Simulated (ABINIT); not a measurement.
# HfWC2 (R-3m) in ABINIT: reference runs, part 2 of 2

ABINIT 10.8.3 (patched build). Earlier steps stand in the parts before.

## Step 3: Equation of state, PBEsol

run.abi reads:

```
ndtset 7
scalecart1 3*0.9795861087
scalecart2 3*0.9864848297
scalecart3 3*0.9932883884
scalecart4 3*1.0000000000
scalecart5 3*1.0066227096
scalecart6 3*1.0131594038
scalecart7 3*1.0196128224

pp_dirpath "./"
pseudos "W.upf, Hf.upf, C.upf"

acell 5.5261901338 5.5261901338 5.5261901338 Angstrom
rprim
     0.2873732155     0.1659150033     0.9433392002
    -0.2873732155     0.1659150033     0.9433392002
     0.0000000000    -0.3318300066     0.9433392002
ntypat 3
znucl 74 72 6
natom 4
typat 1 2 3 3
xred
     0.5000000000     0.5000000000     0.5000000000
     0.0000000000     0.0000000000     0.0000000000
     0.7542480000     0.7542480000     0.7542480000
     0.2457520000     0.2457520000     0.2457520000

ecut 41.0

kptopt 1
ngkpt 10 10 10
nshiftk 1
shiftk 0.0 0.0 0.0

ixc -116133

nband 21
occopt 3
tsmear 0.05 eV

nstep 100
tolvrs 1.0e-10

iomode 3
prtwf 0
prtden 0
prteig 0
prtebands 0
```

Potentials or basis: PseudoDojo NC SR PBEsol v0.4.1 standard.

Started as:

```bash
> mpirun --bind-to none -np 4 abinit run.abi > log 2>&1
```

run.abo:

```text
.Version 10.8.3 of ABINIT
 DATASET    1 : space group R-3 m (#166); Bravais hR (rhombohedral)
================================================================================
 Values of the parameters that define the memory need for DATASET  1.
     intxc =       0    ionmov =       0      iscf =       7    lmnmax =       8
     lnmax =       8     mgfft =      60  mpssoang =       4    mqgrid =    3001
     natom =       4  nloc_mem =       1    nspden =       1   nspinor =       1
    nsppol =       1      nsym =      12    n1xccc =    2501    ntypat =       3
    occopt =       3   xclevel =       2
       mpw =        3670          nfft =      216000          nkpt =         116
================================================================================
================================================================================
[... 61 lines left out ...]
 DATASET    7 : space group R-3 m (#166); Bravais hR (rhombohedral)
================================================================================
 Values of the parameters that define the memory need for DATASET  7.
     intxc =       0    ionmov =       0      iscf =       7    lmnmax =       8
     lnmax =       8     mgfft =      64  mpssoang =       4    mqgrid =    3001
     natom =       4  nloc_mem =       1    nspden =       1   nspinor =       1
    nsppol =       1      nsym =      12    n1xccc =    2501    ntypat =       3
    occopt =       3   xclevel =       2
       mpw =        4115          nfft =      262144          nkpt =         116
================================================================================
[... 1339 lines left out ...]
           etotal6    -1.4429255935E+02
           etotal7    -1.4428820372E+02
            fcart1    -0.0000000000E+00 -0.0000000000E+00 -0.0000000000E+00
                      -0.0000000000E+00 -0.0000000000E+00 -0.0000000000E+00
                      -4.8675643663E-20 -2.1171474443E-19 -1.1991741070E-03
                       4.8675643663E-20  2.1171474443E-19  1.1991741070E-03
            fcart2    -0.0000000000E+00 -0.0000000000E+00 -0.0000000000E+00
                      -0.0000000000E+00 -0.0000000000E+00 -0.0000000000E+00
                      -2.2826857219E-20  1.3310066903E-21 -4.5354897730E-04
                       2.2826857219E-20 -1.3310066903E-21  4.5354897730E-04
            fcart3    -0.0000000000E+00 -0.0000000000E+00 -0.0000000000E+00
                      -0.0000000000E+00 -0.0000000000E+00 -0.0000000000E+00
[... 66 lines left out ...]
                       0.0000000000E+00  0.0000000000E+00  0.0000000000E+00
                       2.9363001796E-16 -3.7577823251E-17  1.1795846894E+01
                      -2.9161732653E-17  7.6845458729E-17  3.8433684490E+00
           xangst5     0.0000000000E+00  0.0000000000E+00  7.8713946623E+00
                       0.0000000000E+00  0.0000000000E+00  0.0000000000E+00
                       2.9203776921E-17  4.9428796336E-17  1.1873967362E+01
                       1.5166186739E-17  1.6838127397E-17  3.8688219621E+00
           xangst6    -5.6369535791E-17  2.8735014564E-17  7.9225090464E+00
                       0.0000000000E+00  0.0000000000E+00  0.0000000000E+00
                      -8.0234721723E-17 -2.6482204928E-16  1.1951073206E+01
                       4.0338506415E-17 -8.6594946242E-18  3.8939448863E+00
           xangst7     2.7615859711E-17 -1.3710588696E-17  7.9729722480E+00
                       0.0000000000E+00  0.0000000000E+00  0.0000000000E+00
                      -9.3891395007E-17 -1.1671274960E-17  1.2027196744E+01
                      -2.7128302546E-17 -1.5749902432E-17  3.9187477518E+00
             xred      5.0000000000E-01  5.0000000000E-01  5.0000000000E-01
                       0.0000000000E+00  0.0000000000E+00  0.0000000000E+00
                       7.5424800000E-01  7.5424800000E-01  7.5424800000E-01
                       2.4575200000E-01  2.4575200000E-01  2.4575200000E-01
 Calculation completed.
```

Hardware: 4 MPI ranks of Arm Neoverse V1, shared host.

What came out:

| Quantity | Value |
| --- | --- |
| Equilibrium volume | 11.08 Å³/atom |
| Bulk modulus at fixed shape and positions | 323 GPa |
| Pressure derivative of the bulk modulus | 4.2 |

Energy against volume, from the lowest point:
```csv
volume (Å³/atom),energy (meV/atom)
10.703,13.34
10.930,1.61
11.158,0.00
11.386,7.49
11.614,23.17
11.841,46.19
12.069,75.82
```

Caveat: pressures at fixed basis lie under the slope of the energies; the cell was scaled at fixed shape and fractional positions, which overstates the stiffness of a crystal with free parameters, most of all of layers and chains. The run has no spin-orbit coupling, so splittings on Hf, W are missing.
